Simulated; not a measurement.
# C8H18F2Ge: single points with varied inputs, part 2 of 2

Gaussian basis; the settings change from run to run. The steps go on from the part before.

### 6 B97/def2-TZVPD

The input, in.yaml:

```yaml
crystal:
  periodic: [false, false, false]
  atoms:
    - {symbol: C, position_ang: [-2.904967, -1.827569, 1.608246]}
    - {symbol: C, position_ang: [-1.610923, -1.085197, 1.912857]}
    - {symbol: C, position_ang: [-1.867527, 0.090249, 2.844600]}
    - {symbol: C, position_ang: [-0.942412, -0.641374, 0.610262]}
    - {symbol: Ge, position_ang: [0.828022, 0.126641, 0.815394]}
    - {symbol: F, position_ang: [0.678935, 1.754262, 1.419060]}
    - {symbol: F, position_ang: [1.612644, -0.698427, 2.132669]}
    - {symbol: C, position_ang: [2.062027, 0.134431, -0.680281]}
    - {symbol: C, position_ang: [1.429235, 0.487533, -2.026779]}
    - {symbol: C, position_ang: [0.843152, 1.892571, -2.021832]}
    - {symbol: C, position_ang: [2.448834, 0.332948, -3.146954]}
    - {symbol: H, position_ang: [-2.728574, -2.694758, 0.966612]}
    - {symbol: H, position_ang: [-3.379939, -2.180228, 2.527275]}
    - {symbol: H, position_ang: [-3.616257, -1.171346, 1.096544]}
    - {symbol: H, position_ang: [-0.931359, -1.778526, 2.421542]}
    - {symbol: H, position_ang: [-2.351118, -0.246136, 3.764622]}
    - {symbol: H, position_ang: [-0.945441, 0.605928, 3.120500]}
    - {symbol: H, position_ang: [-2.526767, 0.823557, 2.369305]}
    - {symbol: H, position_ang: [-0.836828, -1.490151, -0.074299]}
    - {symbol: H, position_ang: [-1.562597, 0.100166, 0.093693]}
    - {symbol: H, position_ang: [2.515986, -0.861078, -0.711606]}
    - {symbol: H, position_ang: [2.861749, 0.840160, -0.432553]}
    - {symbol: H, position_ang: [0.612724, -0.221041, -2.220210]}
    - {symbol: H, position_ang: [0.076480, 2.022866, -1.252993]}
    - {symbol: H, position_ang: [0.389933, 2.129752, -2.987071]}
    - {symbol: H, position_ang: [1.623341, 2.633963, -1.825625]}
    - {symbol: H, position_ang: [3.286387, 1.021949, -3.000933]}
    - {symbol: H, position_ang: [2.002202, 0.552200, -4.120168]}
    - {symbol: H, position_ang: [2.853357, -0.681546, -3.181375]}
basis:
  gaussian: {orbitals: def2-TZVPD}
hamiltonian: {xc: {name: B97}}
output: {forces: true}
```

Command:

```bash
> dft run in.yaml --threads 11 --pin off --events-out ev --progress --plain --max-ram 174080MiB --backend cuda --devices 0, --max-vram 75GiB
```

The program printed:

```text
Functional definition: B97
  name "B97"
  cite "Becke, J. Chem. Phys. 107, 8554 (1997) doi:10.1063/1.475007"
  parameter cx = 0.1943
  parameter cx0 = 0.8094
  parameter cx1 = 0.5073
  parameter cx2 = 0.7481
  parameter css0 = 0.1737
  parameter css1 = 2.3487
  parameter css2 = -2.4868
  parameter cos0 = 0.9454
  parameter cos1 = 0.7471
  parameter cos2 = -4.5961
  exchange = spin_sum(e_x_unif_s*poly(b97_u_x, cx0, cx1, cx2)) + cx*exact_x
  correlation = spin_sum(e_c_pw_same_spin*poly(b97_u_same, css0, css1, css2))
      + integral(e_c_pw_opposite_spin*poly(b97_u_opposite, cos0, cos1, cos2))
3118 factors; their error is unknown
mean field evaluation 1: about -70515.9341 eV, gradient 1.1e2 eV
mean field evaluation 2: about -70492.2858 eV, gradient 1.5e2 eV
mean field evaluation 4: about -70543.2554 eV, gradient 7.2e0 eV
mean field evaluation 8: about -70543.3460 eV, gradient 3.7e-1 eV
mean field evaluation 16: about -70543.4553 eV, gradient 1.3e-2 eV
mean field -70543.45528496 eV, -2592.4241656508 hartree, gradient 7.1e-5 eV, S^2 0.000000; 0 other end points of the search recorded, 0 dependent functions left out
the calculation of the forces begins
reference -70543.45533725 eV, -2592.4241675724 hartree; 58, 58 occupied and 534, 534 virtual orbitals, 3118 factors
Total energy: -70543.45533725 eV, -2592.4241675724 hartree
Atom 0 at    -2.904967    -1.827569     1.608246 Å, force    -0.242361    -0.157981    -0.042527 eV/Å
Atom 1 at    -1.610923    -1.085197     1.912857 Å, force     0.118091    -0.141584     0.099408 eV/Å
Atom 2 at    -1.867527     0.090249     2.844600 Å, force    -0.049083     0.207659     0.203560 eV/Å
Atom 3 at    -0.942412    -0.641374     0.610262 Å, force    -0.032975    -0.001490    -0.232609 eV/Å
Atom 4 at     0.828022     0.126641     0.815394 Å, force    -0.012810    -0.061490    -0.136560 eV/Å
Atom 5 at     0.678935     1.754262     1.419060 Å, force    -0.011722     0.330835     0.127837 eV/Å
Atom 6 at     1.612644    -0.698427     2.132669 Å, force     0.184172    -0.169189     0.270708 eV/Å
Atom 7 at     2.062027     0.134431    -0.680281 Å, force     0.217624    -0.074377     0.116393 eV/Å
Atom 8 at     1.429235     0.487533    -2.026779 Å, force    -0.146394    -0.135083    -0.048125 eV/Å
Atom 9 at     0.843152     1.892571    -2.021832 Å, force    -0.126980     0.266180    -0.023778 eV/Å
Atom 10 at     2.448834     0.332948    -3.146954 Å, force     0.180018    -0.039600    -0.225216 eV/Å
Atom 11 at    -2.728574    -2.694758     0.966612 Å, force    -0.006190    -0.050757    -0.028759 eV/Å
Atom 12 at    -3.379939    -2.180228     2.527275 Å, force    -0.035299    -0.028936     0.039387 eV/Å
Atom 13 at    -3.616257    -1.171346     1.096544 Å, force    -0.049860     0.015476    -0.025533 eV/Å
Atom 14 at    -0.931359    -1.778526     2.421542 Å, force     0.017463    -0.039752     0.025710 eV/Å
Atom 15 at    -2.351118    -0.246136     3.764622 Å, force    -0.024662    -0.002645     0.054518 eV/Å
Atom 16 at    -0.945441     0.605928     3.120500 Å, force     0.013614     0.024487     0.037194 eV/Å
Atom 17 at    -2.526767     0.823557     2.369305 Å, force    -0.037174     0.046546    -0.004640 eV/Å
Atom 18 at    -0.836828    -1.490151    -0.074299 Å, force     0.000507    -0.039213    -0.036813 eV/Å
Atom 19 at    -1.562597     0.100166     0.093693 Å, force    -0.031231     0.022369    -0.033088 eV/Å
Atom 20 at     2.515986    -0.861078    -0.711606 Å, force     0.032640    -0.044727    -0.001874 eV/Å
Atom 21 at     2.861749     0.840160    -0.432553 Å, force     0.049750     0.019847     0.012211 eV/Å
Atom 22 at     0.612724    -0.221041    -2.220210 Å, force    -0.033666    -0.033252    -0.020597 eV/Å
Atom 23 at     0.076480     2.022866    -1.252993 Å, force    -0.037631     0.026088     0.004876 eV/Å
Atom 24 at     0.389933     2.129752    -2.987071 Å, force    -0.029084     0.026589    -0.045395 eV/Å
Atom 25 at     1.623341     2.633963    -1.825625 Å, force     0.026244     0.052793     0.002399 eV/Å
Atom 26 at     3.286387     1.021949    -3.000933 Å, force     0.050485     0.025975    -0.011687 eV/Å
Atom 27 at     2.002202     0.552200    -4.120168 Å, force    -0.010118     0.004346    -0.059283 eV/Å
Atom 28 at     2.853357    -0.681546    -3.181375 Å, force     0.026632    -0.049112    -0.017714 eV/Å
Dipole moment:    -0.224860    -0.254383    -0.635022 e Å
```

Wall time 8 s (1 × H100 with 11 threads of AMD EPYC 7R13, shared host).

Largest force 0.369 eV/Å, dipole 3.46 D.

### 7 LC-wPBE/x2c-TZVPPall

This run has density fitting with def2-universal-jkfit.

in.yaml, as its differences from that of step 6:

```diff
@@ -33,4 +33,4 @@
 basis:
-  gaussian: {orbitals: def2-TZVPD}
-hamiltonian: {xc: {name: B97}}
+  gaussian: {orbitals: x2c-TZVPPall, fitting: {mean_field: def2-universal-jkfit}}
+hamiltonian: {xc: {name: LC-wPBE}}
 output: {forces: true}
```

Launched as before.

The program printed:

```text
Functional definition: LC-wPBE
  name "LC-wPBE"
  cite "Vydrov & Scuseria, J. Chem. Phys. 125, 234109 (2006) doi:10.1063/1.2409292"
  cite "Heyd & Scuseria, J. Chem. Phys. 120, 7274 (2004) doi:10.1063/1.1668634"
  cite "Ernzerhof & Perdew, J. Chem. Phys. 109, 3313 (1998) doi:10.1063/1.476928"
  cite "Perdew, Burke & Ernzerhof, Phys. Rev. Lett. 77, 3865 (1996) doi:10.1103/PhysRevLett.77.3865"
  parent pbe
  parameter omega = 0.4/bohr
  exchange = pbe_x_sr(omega) + exact_x_lr(omega)
  correlation = pbe_c
1344 factors; integrals over basis functions are off by at most 1.7e0 eV
1344 factors; integrals over basis functions are off by at most 1.2e-5 eV
mean field evaluation 1: about -71125.2456 eV, gradient 8.2e1 eV
mean field evaluation 2: about -71129.5128 eV, gradient 7.7e1 eV
mean field evaluation 4: about -71137.8989 eV, gradient 3.2e0 eV
mean field evaluation 8: about -71137.9393 eV, gradient 8.3e-2 eV
mean field evaluation 16: about -71137.9393 eV, gradient 7.8e-5 eV
mean field -71137.93929047 eV, -2614.2710498975 hartree, gradient 7.8e-5 eV, S^2 0.000000; 0 other end points of the search recorded, 0 dependent functions left out
the calculation of the forces begins
reference -71137.93929048 eV, -2614.2710498979 hartree; 58, 58 occupied and 552, 552 virtual orbitals, 1344 factors
Total energy: -71137.93929048 eV, -2614.2710498979 hartree
Relativity: scalar
Atom 0 at    -2.904967    -1.827569     1.608246 Å, force    -0.043689    -0.007824    -0.014640 eV/Å
Atom 1 at    -1.610923    -1.085197     1.912857 Å, force     0.069051    -0.032717     0.010576 eV/Å
Atom 2 at    -1.867527     0.090249     2.844600 Å, force    -0.028822     0.035231     0.016863 eV/Å
Atom 3 at    -0.942412    -0.641374     0.610262 Å, force     0.233971     0.124187    -0.001635 eV/Å
Atom 4 at     0.828022     0.126641     0.815394 Å, force    -0.111158    -0.142437    -0.308941 eV/Å
Atom 5 at     0.678935     1.754262     1.419060 Å, force     0.015642    -0.046746    -0.016888 eV/Å
Atom 6 at     1.612644    -0.698427     2.132669 Å, force    -0.017187     0.032108    -0.045755 eV/Å
Atom 7 at     2.062027     0.134431    -0.680281 Å, force    -0.123792     0.008694     0.253779 eV/Å
Atom 8 at     1.429235     0.487533    -2.026779 Å, force    -0.061188    -0.051689     0.012372 eV/Å
Atom 9 at     0.843152     1.892571    -2.021832 Å, force    -0.000171     0.051890    -0.002133 eV/Å
Atom 10 at     2.448834     0.332948    -3.146954 Å, force     0.037132     0.006994    -0.019690 eV/Å
Atom 11 at    -2.728574    -2.694758     0.966612 Å, force    -0.007626     0.062837     0.048482 eV/Å
Atom 12 at    -3.379939    -2.180228     2.527275 Å, force     0.042249     0.030849    -0.068928 eV/Å
Atom 13 at    -3.616257    -1.171346     1.096544 Å, force     0.056328    -0.045812     0.040716 eV/Å
Atom 14 at    -0.931359    -1.778526     2.421542 Å, force    -0.059754     0.061021    -0.042352 eV/Å
Atom 15 at    -2.351118    -0.246136     3.764622 Å, force     0.034311     0.019215    -0.067820 eV/Å
Atom 16 at    -0.945441     0.605928     3.120500 Å, force    -0.056964    -0.046964    -0.024142 eV/Å
Atom 17 at    -2.526767     0.823557     2.369305 Å, force     0.047071    -0.059611     0.032405 eV/Å
Atom 18 at    -0.836828    -1.490151    -0.074299 Å, force     0.002772     0.062632     0.069053 eV/Å
Atom 19 at    -1.562597     0.100166     0.093693 Å, force     0.054101    -0.052703     0.056834 eV/Å
Atom 20 at     2.515986    -0.861078    -0.711606 Å, force    -0.047591     0.076606     0.004475 eV/Å
Atom 21 at     2.861749     0.840160    -0.432553 Å, force    -0.077650    -0.053632    -0.018167 eV/Å
Atom 22 at     0.612724    -0.221041    -2.220210 Å, force     0.072505     0.063519     0.014653 eV/Å
Atom 23 at     0.076480     2.022866    -1.252993 Å, force     0.058186    -0.019327    -0.054295 eV/Å
Atom 24 at     0.389933     2.129752    -2.987071 Å, force     0.035250    -0.021705     0.065954 eV/Å
Atom 25 at     1.623341     2.633963    -1.825625 Å, force    -0.053694    -0.060158    -0.017510 eV/Å
Atom 26 at     3.286387     1.021949    -3.000933 Å, force    -0.065769    -0.049954    -0.007576 eV/Å
Atom 27 at     2.002202     0.552200    -4.120168 Å, force     0.028803    -0.015858     0.079730 eV/Å
Atom 28 at     2.853357    -0.681546    -3.181375 Å, force    -0.032317     0.071353     0.004580 eV/Å
Dipole moment:    -0.222642    -0.258923    -0.655447 e Å
```

Run time: 4.9 s. Hardware: 1 × H100 with 11 threads of AMD EPYC 7R13, shared host.

Largest force 0.358 eV/Å, dipole 3.55 D.

### 8 PBE0/aug-cc-pVDZ

This run has density fitting with def2-universal-jkfit.

in.yaml, as its differences from that of step 7:

```diff
@@ -33,4 +33,3 @@
 basis:
-  gaussian: {orbitals: x2c-TZVPPall, fitting: {mean_field: def2-universal-jkfit}}
-hamiltonian: {xc: {name: LC-wPBE}}
-output: {forces: true}
+  gaussian: {orbitals: aug-cc-pVDZ, fitting: {mean_field: def2-universal-jkfit}}
+hamiltonian: {xc: {name: PBE0}}
```

The command is unchanged.

The program printed:

```text
Functional definition: PBE0
  name "PBE0"
  cite "Adamo & Barone, J. Chem. Phys. 110, 6158 (1999) doi:10.1063/1.478522"
  cite "Perdew, Burke & Ernzerhof, Phys. Rev. Lett. 77, 3865 (1996) doi:10.1103/PhysRevLett.77.3865"
  parent pbe
  parameter a = 0.25
  parameter kappa = 0.804
  parameter beta = 0.06672455060314922
  exchange = (1 - a)*pbe_x(kappa = kappa, mu = beta*pi^2/3) + a*exact_x
  correlation = pbe_c(beta = beta)
1344 factors; integrals over basis functions are off by at most 2.4e-1 eV
mean field evaluation 1: about -70495.0404 eV, gradient 1.1e2 eV
mean field evaluation 2: about -70477.2658 eV, gradient 1.4e2 eV
mean field evaluation 4: about -70523.0767 eV, gradient 6.0e0 eV
mean field evaluation 8: about -70523.1545 eV, gradient 1.0e-1 eV
mean field evaluation 16: about -70523.1546 eV, gradient 4.2e-5 eV
mean field -70523.15456527 eV, -2591.6781279626 hartree, gradient 4.2e-5 eV, S^2 0.000000; 0 other end points of the search recorded, 0 dependent functions left out
reference -70523.15467254 eV, -2591.6781319047 hartree; 58, 58 occupied and 370, 370 virtual orbitals, 1344 factors
Total energy: -70523.15467254 eV, -2591.6781319047 hartree
```

It took 7 s on 1 × H100 with 11 threads of AMD EPYC 7R13, shared host.

### 9 B3LYP/cc-pVDZ

Options: density fitting with def2-universal-jkfit, finite nuclei, the search for lower states set to full.

in.yaml, as its differences from that of step 8:

```diff
@@ -33,3 +33,5 @@
 basis:
-  gaussian: {orbitals: aug-cc-pVDZ, fitting: {mean_field: def2-universal-jkfit}}
-hamiltonian: {xc: {name: PBE0}}
+  gaussian: {orbitals: cc-pVDZ, fitting: {mean_field: def2-universal-jkfit}, nuclear_model: gaussian}
+hamiltonian: {xc: {name: B3LYP}}
+scf: {lower_state_search: full}
+output: {forces: true}
```

Command:

```bash
> dft run in.yaml --threads 11 --pin off --events-out ev --progress --plain --max-ram 174080MiB --backend cpu
```

The program printed:

```text
Functional definition: B3LYP
  name "B3LYP"
  cite "Stephens, Devlin, Chabalowski & Frisch, J. Phys. Chem. 98, 11623 (1994) doi:10.1021/j100096a001"
  cite "Becke, Phys. Rev. A 38, 3098 (1988) doi:10.1103/PhysRevA.38.3098"
  cite "Lee, Yang & Parr, Phys. Rev. B 37, 785 (1988) doi:10.1103/PhysRevB.37.785"
  cite "Vosko, Wilk & Nusair, Can. J. Phys. 58, 1200 (1980) doi:10.1139/p80-159"
  parameter a0 = 0.2
  parameter ax = 0.72
  parameter ac = 0.81
  exchange = (1 - a0 - ax)*slater_x + ax*b88_x + a0*exact_x
  correlation = (1 - ac)*vwn_rpa_c + ac*lyp_c
1344 factors; integrals over basis functions are off by at most 2.4e-1 eV
mean field evaluation 1: about -70523.4615 eV, gradient 9.7e1 eV
mean field evaluation 2: about -70523.4585 eV, gradient 9.7e1 eV
mean field evaluation 4: about -70545.3172 eV, gradient 1.1e1 eV
mean field evaluation 8: about -70545.5595 eV, gradient 6.5e-2 eV
mean field evaluation 16: about -70545.5587 eV, gradient 5.5e-5 eV
mean field -70545.55867516 eV, -2592.5014638151 hartree, gradient 5.5e-5 eV, S^2 0.000000; 0 other end points of the search recorded, 0 dependent functions left out
the calculation of the forces begins
reference -70545.55901858 eV, -2592.5014764354 hartree; 58, 58 occupied and 199, 199 virtual orbitals, 1344 factors
Total energy: -70545.55901858 eV, -2592.5014764354 hartree
Atom 0 at    -2.904967    -1.827569     1.608246 Å, force     0.013015    -0.017971     0.019790 eV/Å
Atom 1 at    -1.610923    -1.085197     1.912857 Å, force    -0.009392     0.000919     0.001405 eV/Å
Atom 2 at    -1.867527     0.090249     2.844600 Å, force     0.024602     0.004316     0.034149 eV/Å
Atom 3 at    -0.942412    -0.641374     0.610262 Å, force     0.034554     0.007127     0.024060 eV/Å
Atom 4 at     0.828022     0.126641     0.815394 Å, force    -0.164116    -0.277535    -0.628027 eV/Å
Atom 5 at     0.678935     1.754262     1.419060 Å, force    -0.095928     0.757539     0.274608 eV/Å
Atom 6 at     1.612644    -0.698427     2.132669 Å, force     0.373171    -0.415583     0.620904 eV/Å
Atom 7 at     2.062027     0.134431    -0.680281 Å, force    -0.026254    -0.019241     0.028087 eV/Å
Atom 8 at     1.429235     0.487533    -2.026779 Å, force     0.022774     0.023225     0.008346 eV/Å
Atom 9 at     0.843152     1.892571    -2.021832 Å, force    -0.047725     0.005422    -0.016435 eV/Å
Atom 10 at     2.448834     0.332948    -3.146954 Å, force    -0.022490    -0.015811    -0.014833 eV/Å
Atom 11 at    -2.728574    -2.694758     0.966612 Å, force     0.028881    -0.265065    -0.188173 eV/Å
Atom 12 at    -3.379939    -2.180228     2.527275 Å, force    -0.157772    -0.117403     0.260790 eV/Å
Atom 13 at    -3.616257    -1.171346     1.096544 Å, force    -0.231361     0.174531    -0.154289 eV/Å
Atom 14 at    -0.931359    -1.778526     2.421542 Å, force     0.195539    -0.187441     0.136362 eV/Å
Atom 15 at    -2.351118    -0.246136     3.764622 Å, force    -0.147474    -0.078794     0.285024 eV/Å
Atom 16 at    -0.945441     0.605928     3.120500 Å, force     0.240169     0.164598     0.086976 eV/Å
Atom 17 at    -2.526767     0.823557     2.369305 Å, force    -0.200107     0.234181    -0.121883 eV/Å
Atom 18 at    -0.836828    -1.490151    -0.074299 Å, force     0.041036    -0.227323    -0.195273 eV/Å
Atom 19 at    -1.562597     0.100166     0.093693 Å, force    -0.165240     0.195581    -0.157503 eV/Å
Atom 20 at     2.515986    -0.861078    -0.711606 Å, force     0.131551    -0.275941     0.002948 eV/Å
Atom 21 at     2.861749     0.840160    -0.432553 Å, force     0.229722     0.189135     0.080853 eV/Å
Atom 22 at     0.612724    -0.221041    -2.220210 Å, force    -0.221725    -0.203128    -0.058752 eV/Å
Atom 23 at     0.076480     2.022866    -1.252993 Å, force    -0.205616     0.051078     0.209744 eV/Å
Atom 24 at     0.389933     2.129752    -2.987071 Å, force    -0.141615     0.094625    -0.283272 eV/Å
Atom 25 at     1.623341     2.633963    -1.825625 Å, force     0.220703     0.242671     0.054730 eV/Å
Atom 26 at     3.286387     1.021949    -3.000933 Å, force     0.262924     0.195760     0.021307 eV/Å
Atom 27 at     2.002202     0.552200    -4.120168 Å, force    -0.113314     0.057239    -0.300619 eV/Å
Atom 28 at     2.853357    -0.681546    -3.181375 Å, force     0.131487    -0.296712    -0.031023 eV/Å
Dipole moment:    -0.209422    -0.245027    -0.619408 e Å
```

Wall time 3.1 s (11 threads of AMD EPYC 7R13, shared host).

Largest force 0.835 eV/Å, dipole 3.35 D.

### 10 HSE06/def2-TZVP

Set apart from the defaults: D3(BJ) dispersion, high accuracy.

in.yaml, as its differences from that of step 9:

```diff
@@ -33,5 +33,4 @@
 basis:
-  gaussian: {orbitals: cc-pVDZ, fitting: {mean_field: def2-universal-jkfit}, nuclear_model: gaussian}
-hamiltonian: {xc: {name: B3LYP}}
-scf: {lower_state_search: full}
-output: {forces: true}
+  gaussian: {orbitals: def2-TZVP}
+hamiltonian: {xc: {name: HSE06}, dispersion: d3bj}
+accuracy: high
```

Command:

```bash
> dft run in.yaml --threads 11 --pin off --events-out ev --progress --plain --max-ram 174080MiB --backend cuda --devices 0, --max-vram 75GiB
```

The program printed:

```text
Functional definition: HSE06
  name "HSE06"
  cite "Heyd, Scuseria & Ernzerhof, J. Chem. Phys. 118, 8207 (2003) doi:10.1063/1.1564060"
  cite "Krukau, Vydrov, Izmaylov & Scuseria, J. Chem. Phys. 125, 224106 (2006) doi:10.1063/1.2404663"
  cite "Heyd & Scuseria, J. Chem. Phys. 120, 7274 (2004) doi:10.1063/1.1668634"
  cite "Ernzerhof & Perdew, J. Chem. Phys. 109, 3313 (1998) doi:10.1063/1.476928"
  cite "Perdew, Burke & Ernzerhof, Phys. Rev. Lett. 77, 3865 (1996) doi:10.1103/PhysRevLett.77.3865"
  parent pbe
  parameter a = 0.25
  parameter omega = 0.11/bohr
  # The whole range is PBE's own exchange, as in plane waves. The composition of these papers is wPBEh.
  exchange = pbe_x - a*pbe_x_sr(omega) + a*exact_x_sr(omega)
  correlation = pbe_c
8794 factors; integrals over basis functions are off by at most 2.6e-7 eV
184 factors; integrals over basis functions are off by at most 2.2e-9 eV
mean field evaluation 1: about -70499.5451 eV, gradient 1.1e2 eV
mean field evaluation 2: about -70476.0525 eV, gradient 1.5e2 eV
mean field evaluation 4: about -70526.7034 eV, gradient 6.8e0 eV
mean field evaluation 8: about -70527.1605 eV, gradient 9.5e-1 eV
mean field evaluation 16: about -70527.1618 eV, gradient 5.9e-4 eV
mean field -70527.16183623 eV, -2591.8253924541 hartree, gradient 6.3e-8 eV, S^2 0.000000; 0 other end points of the search recorded, 0 dependent functions left out
reference -70527.16184208 eV, -2591.8253926691 hartree; 58, 58 occupied and 408, 408 virtual orbitals, 8794 factors
Total energy: -70527.69099998 eV, -2591.8448388632 hartree
```

Run time: 12 s. Hardware: 1 × H100 with 11 threads of AMD EPYC 7R13, shared host; peak host memory 2.2 GiB.

### 11 The runs in one table

```
               level  charge  multiplicity  geometry  functions  energy (eV)   time
 r2SCANh/aug-cc-pVDZ       0             1    shaken        428   -70526.081    7 s
  r2SCANh/def2-mTZVP       0             1    shaken        280   -70522.182  9.5 s
    B97M-V/def2-SVPD       0             3   relaxed        388   -70509.022   16 s
        BLYP/cc-pVDZ       0             3   relaxed        257   -70532.592   13 s
      B97/def2-TZVPD       0             1   relaxed        592   -70543.455    8 s
LC-wPBE/x2c-TZVPPall       0             1   relaxed        610   -71137.939  4.9 s
    PBE0/aug-cc-pVDZ       0             1   relaxed        428   -70523.155    7 s
       B3LYP/cc-pVDZ       0             1   relaxed        257   -70545.559  3.1 s
     HSE06/def2-TZVP       0             1   relaxed        466   -70527.691   12 s
```

### 12 Summary of results

The summary covers parts 1 to 2.

| quantity | value |
| --- | --- |
| runs | 9 |
| quickest | B3LYP/cc-pVDZ, 3.1 s |
| slowest | B97M-V/def2-SVPD, 16 s |
| spread of total energies, same state and geometry | 614.8 eV |
| dipole, same state and geometry | 3.35 to 3.55 D |

What this shows: Run time spans a factor of 5, from B3LYP/cc-pVDZ to B97M-V/def2-SVPD. The jobs differ in tasks and options as well as level. The totals spread over 615 eV; they can't be compared across methods or bases. Some of these runs are scalar-relativistic and others not, which shifts the totals of all-electron atoms past neon by eV; core potentials, where a basis has them, take the core out of the total altogether. At the PBE0-D4/def2-TZVP geometry and in the same state, runs without warnings or point charges leave forces up to 0.84 eV/Å (B3LYP/cc-pVDZ), against 20.6 eV/Å where the atoms were moved. At that geometry and state the dipole changes by 6 % between the lowest and highest value.
